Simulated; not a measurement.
**Ag: stress in a strained cell**

Ag is deformed so: equal xx and yy strain of +2 %. What stress and forces result, by LAPW, PAW and all-electron datasets made for the crystal?

Method: DFT LDA, scalar-relativistic.

**1. The system as given**

Symmetry: P6_3/mmc, No. 194, hexagonal system. Conventional cell: a = 2.930 Å, b = 2.930 Å, c = 4.790 Å, α = 90.00°, β = 90.00°, γ = 120.00°. Around Ag (site symmetry -6m2) lie 12 Ag at 2.93 Å.

As a file:

```cif
data_structure
_symmetry_space_group_name_H-M 'P 1'
_symmetry_Int_Tables_number 1
_cell_length_a 2.9300
_cell_length_b 2.9300
_cell_length_c 4.7900
_cell_angle_alpha 90.000
_cell_angle_beta 90.000
_cell_angle_gamma 120.000
_cell_volume 35.61
loop_
_atom_site_label
_atom_site_type_symbol
_atom_site_fract_x
_atom_site_fract_y
_atom_site_fract_z
_atom_site_occupancy
Ag1 Ag 0.33333 0.66667 0.25000 1
Ag2 Ag 0.66667 0.33333 0.75000 1
```

Atoms are numbered in the order of the input: Ag1, Ag2.

**2. After the deformation**

Space group P6_3/mmc before, P6_3/mmc after.

**3. Full-potential LAPW**

Input file input.yaml:

```yaml
crystal:
  lattice:
    - [2.988598042, 0.0, 0.0]
    - [-1.494299021, 2.5882018261, 0.0]
    - [0.0, 0.0, 4.79]
  atoms:
    - { symbol: Ag, position: [0.3333333333, 0.6666666667, 0.25] }
    - { symbol: Ag, position: [0.6666666667, 0.3333333333, 0.75] }
kpoints:
  mp_grid: { grid: [14, 14, 8] }
  band_path:
    path:
      - [0.0, 0.0, 0.0]
      - [0.5, 0.0, 0.0]
      - [0.3333333333, 0.3333333333, 0.0]
      - [0.0, 0.0, 0.0]
      - [0.0, 0.0, 0.5]
      - [0.5, 0.0, 0.5]
      - [0.3333333333, 0.3333333333, 0.5]
      - [0.0, 0.0, 0.5]
      - [0.5, 0.0, 0.5]
    npoints: 5
scf:
  occupations: { method: fermi_dirac, width: 0.05 }
hamiltonian:
  xc: lda
  pseudopotentials: { kind: all_electron, lapw: { basis_error: 0.00025 } }
output:
  forces: true
  stress: true
  eigenvalues: true
```

On the command line:

```console
$ dft run input.yaml --threads 1 --pin off --max-ram 3072MiB --backend cpu --events-out ev --progress --plain --runs-dir out
```

The program printed, shortened:

```text
LAPW: plane waves up to 8.315 Å⁻¹, error target 2.5e-4 eV per atom; small_component_spin mean_spin; Ag in spheres of 1.476 Å, 19 of its electrons in bands, Dirac shells []
[...]
Pseudopotentials: kind: all_electron
Pseudopotential: Ag, LAPW, valence charge 19, Koelling and Harmon's equation, gaussian nucleus
Functional definition: SPW92
[...]
Crystal: 2 atoms, lattice volume = 37.051 Å³
Basis set: ecut = 263.4188465511863 eV, 373 PW (Γ), exchange–correlation at level 2
Bands: 23, of which v1, the nominal top of the filled ones, is band 19 counted from 1 (18 counted from 0)
Symmetry: 24 space group operations
Space group: P63/mmc (ITA 194), of the structure as read, at distance tolerance 3.3e-5 Å
k-points: 120 of 1568
[...]
SCF iter   1: F=—  HF=-289048.372224 eV  |F-HF|=—  |Δ(HF+E_count)|=         —  Δρ=1.86e-2  dr2=7.99e-2  ethr=2.08e-4  ⟨swp⟩=3.0  Hψ=19044  notcnv=0
[...]
SCF iter   8: F=-289047.836380 eV  HF=-289047.836380 eV  |F-HF|=1.33e-8  |Δ(HF+E_count)|=   1.04e-7  Δρ=4.01e-6  dr2=7.26e-9  ethr=4.05e-10  ⟨swp⟩=2.1  Hψ=8046  notcnv=0
[...]
NSCF: frozen V_eff on 41 k-points
SCF converged after 8 iterations
Free energy (F): -289047.836380 eV
[...]
E sigma→0 (E₀):  -289047.834659 eV
Entropy (-TS):   -0.003441 eV (-1.721 meV/atom)
Fermi energy:    16.429554 eV
[...]
--- Forces (eV/Å), atoms counted from 1 ---
  atom   1  Ag     0.00000000     0.00000000     0.00000000
  atom   2  Ag    -0.00000000     0.00000000    -0.00000000
[...]
--- Stress (GPa, compression-positive) ---
      -13.354025      -0.000000       0.000000
       -0.000000     -13.354025      -0.000000
        0.000000      -0.000000     -12.531588
  P = ⅓ Tr σ = -13.0799 GPa (-130.799 kbar)
--- Band table (eV; the first three rows and the last of 120) ---
  k-point 0: bands = ["-75.0367", "-75.0240", "-38.6506", "-38.5417", "-38.5417", "-38.5239", "-38.5211", "-38.5211", "9.1953", "10.5901", "12.0705", "12.0912", "12.0912", "12.3135", "12.3135", "12.5455", "12.5455", "13.5044", "13.5044", "16.3699", "19.8063", "31.6863", "33.2926"]
[...]
```

Wall time 27 s (1 thread of Intel Xeon Platinum 8375C at 2.90GHz (Ice Lake), shared host); peak memory 0.55 GiB.

This run gives: pressure -13.08 GPa; no gap.

**4. PAW on the default files**

Input file input.yaml:

```yaml
crystal:
  lattice:
    - [2.988598042, 0.0, 0.0]
    - [-1.494299021, 2.5882018261, 0.0]
    - [0.0, 0.0, 4.79]
  atoms:
    - { symbol: Ag, position: [0.3333333333, 0.6666666667, 0.25] }
    - { symbol: Ag, position: [0.6666666667, 0.3333333333, 0.75] }
kpoints:
  mp_grid: { grid: [14, 14, 8] }
scf:
  occupations: { method: fermi_dirac, width: 0.05 }
hamiltonian:
  xc: lda
  pseudopotentials: { kind: paw }
output:
  forces: true
  stress: true
  eigenvalues: true
  efg: { contact_densities: true }
```

On the command line:

```console
$ dft run input.yaml --threads 1 --pin off --max-ram 3072MiB --backend cpu --events-out ev --progress --plain --runs-dir out
```

The program printed, shortened:

```text
Ag: output.efg is read without spin–orbit coupling, which moves field gradients at and beside such atoms by some per cent and up to a factor of two; PAW files take it under magnetization.noncollinear and magnetization.spin_orbit
[...]
Pseudopotentials: kind: paw
Pseudopotential: Ag, paw, valence charge 19, recommended cutoff 420 eV (normal)
[... 1 set-up line as earlier in the session ...]
[...]
Crystal: 2 atoms, lattice volume = 37.051 Å³
Basis set: ecut = 420 eV, 713 PW (Γ)
Bands: 23, of which v1, the nominal top of the filled ones, is band 19 counted from 1 (18 counted from 0)
[... 2 set-up lines as earlier in the session ...]
k-points: 120 of 1568
[...]
SCF iter   1: F=—  HF=-14916.068799 eV  |F-HF|=—  |Δ(HF+E_count)|=         —  Δρ=1.35e-2  dr2=5.88e-2  ethr=1.77e-3  ⟨swp⟩=4.9  Hψ=10374  notcnv=0
[...]
Free energy (F): -14916.051912 eV
[...]
E sigma→0 (E₀):  -14916.050191 eV
Entropy (-TS):   -0.003442 eV (-1.721 meV/atom)
Fermi energy:    15.101885 eV
[...]
--- Forces (eV/Å), atoms counted from 1 ---
  atom   1  Ag     0.00000000    -0.00000000     0.00000000
  atom   2  Ag    -0.00000000     0.00000000    -0.00000000
[...]
--- Stress (GPa, compression-positive) ---
      -13.348249       0.000000       0.000000
        0.000000     -13.348249      -0.000000
        0.000000      -0.000000     -12.527821
  P = ⅓ Tr σ = -13.0748 GPa (-130.748 kbar)
--- PAW observables at the nuclei: V_zz in 10²¹ V/m², potentials from the cell's mean, atoms counted from 1 ---
  atom   1  Ag V_zz =    +0.201180   η = 0.0000   by run symmetry: allowed
            electrostatic potential = -7481.132266 V   contact ρ = 944545.742646 e/Å³
  atom   2  Ag V_zz =    +0.201180   η = 0.0000   by run symmetry: allowed
            electrostatic potential = -7481.132266 V   contact ρ = 944545.742646 e/Å³
--- Band table (eV; the first three rows and the last of 120) ---
[... band rows left out ...]
[...]
```

It took 4 s on 1 thread of Intel Xeon Platinum 8375C at 2.90GHz (Ice Lake), shared host; peak memory 0.41 GiB.

Read from it: pressure -13.07 GPa; no gap; Vzz Ag1 0.20 (η = 0.00) (10²¹ V/m²).

**5. Datasets made for this crystal**

Edit input.yaml of step 4 so:

```diff
@@ -14,3 +14,3 @@
   xc: lda
-  pseudopotentials: { kind: paw }
+  pseudopotentials: { kind: all_electron, datasets: crystal }
 output:
```

On the command line:

```console
$ dft run input.yaml --threads 1 --pin off --max-ram 3072MiB --backend cpu --events-out ev --progress --plain --runs-dir out
```

The program printed, shortened:

```text
[...]
Ag: output.efg is read without spin–orbit coupling, which moves field gradients at and beside such atoms by some per cent and up to a factor of two; PAW files take it under magnetization.noncollinear and magnetization.spin_orbit
[...]
[... 1 set-up line as earlier in the session ...]
Pseudopotential: Ag, paw, valence charge 19, recommended cutoff 260 eV (normal), Koelling and Harmon's equation, gaussian nucleus
[... 1 set-up line as earlier in the session ...]
[...]
Crystal: 2 atoms, lattice volume = 37.051 Å³
Basis set: ecut = 260 eV, 337 PW (Γ)
Bands: 15, of which v1, the nominal top of the filled ones, is band 11 counted from 1 (10 counted from 0)
[... 2 set-up lines as earlier in the session ...]
k-points: 120 of 1568
[...]
  atom   1  Ag     0.00000000    -0.00000000     0.00000000
  atom   2  Ag    -0.00000000     0.00000000    -0.00000000
[...]
--- Stress (GPa, compression-positive) ---
      -13.350801       0.000000       0.000000
        0.000000     -13.350801      -0.000000
        0.000000      -0.000000     -12.527606
  P = ⅓ Tr σ = -13.0764 GPa (-130.764 kbar)
  It holds what live shells' own plane waves past their cutoff add
--- PAW observables at the nuclei: V_zz in 10²¹ V/m², potentials from the cell's mean, atoms counted from 1 ---
  atom   1  Ag V_zz =    +0.202602   η = 0.0000   by run symmetry: allowed
            electrostatic potential = -7477.029591 V   contact ρ = 944526.618116 e/Å³
  atom   2  Ag V_zz =    +0.202602   η = 0.0000   by run symmetry: allowed
            electrostatic potential = -7477.029591 V   contact ρ = 944526.618116 e/Å³
--- Band table (eV; the first three rows and the last of 120) ---
  k-point 0: bands = ["9.1953", "10.5902", "12.0706", "12.0913", "12.0913", "12.3135", "12.3135", "12.5456", "12.5456", "13.5045", "13.5045", "16.3699", "19.8064"]
[...]
```

Run time: 9.1 s. Hardware: 1 thread of Intel Xeon Platinum 8375C at 2.90GHz (Ice Lake), shared host; peak memory 0.48 GiB.

This run gives: pressure -13.08 GPa; no gap; Vzz Ag1 0.20 (η = 0.00) (10²¹ V/m²).

**6. Stress and forces compared**

Stress (GPa, compression positive):

| method | xx | yy | zz | yz | xz | xy |
| --- | --- | --- | --- | --- | --- | --- |
| LAPW | -13.35 | -13.35 | -12.53 | 0.00 | 0.00 | 0.00 |
| PAW | -13.35 | -13.35 | -12.53 | 0.00 | 0.00 | 0.00 |
| crystal datasets | -13.35 | -13.35 | -12.53 | 0.00 | 0.00 | 0.00 |

```
          method  pressure (GPa)  Vzz Ag1 (10²¹ V/m²)  SCF cycles, all passes
            LAPW          -13.08                    –                       8
             PAW          -13.07                 0.20                       6
crystal datasets          -13.08                 0.20                       8
```

**7. What came out**

| quantity | value |
| --- | --- |
| pressure | LAPW -13.08, PAW -13.07, crystal datasets -13.08 GPa |
| largest shear or deviatoric stress (LAPW) | 0.55 GPa |

What this shows: The largest part of the stress beyond the pressure is 0.55 GPa in size, in the zz component; the atoms are carried along and not relaxed. No run of the undeformed cell stands beside it, so the pressure holds what the given cell had before the change. PAW: stress within 0.01 GPa of LAPW. Crystal datasets: stress within 0.01 GPa of LAPW.
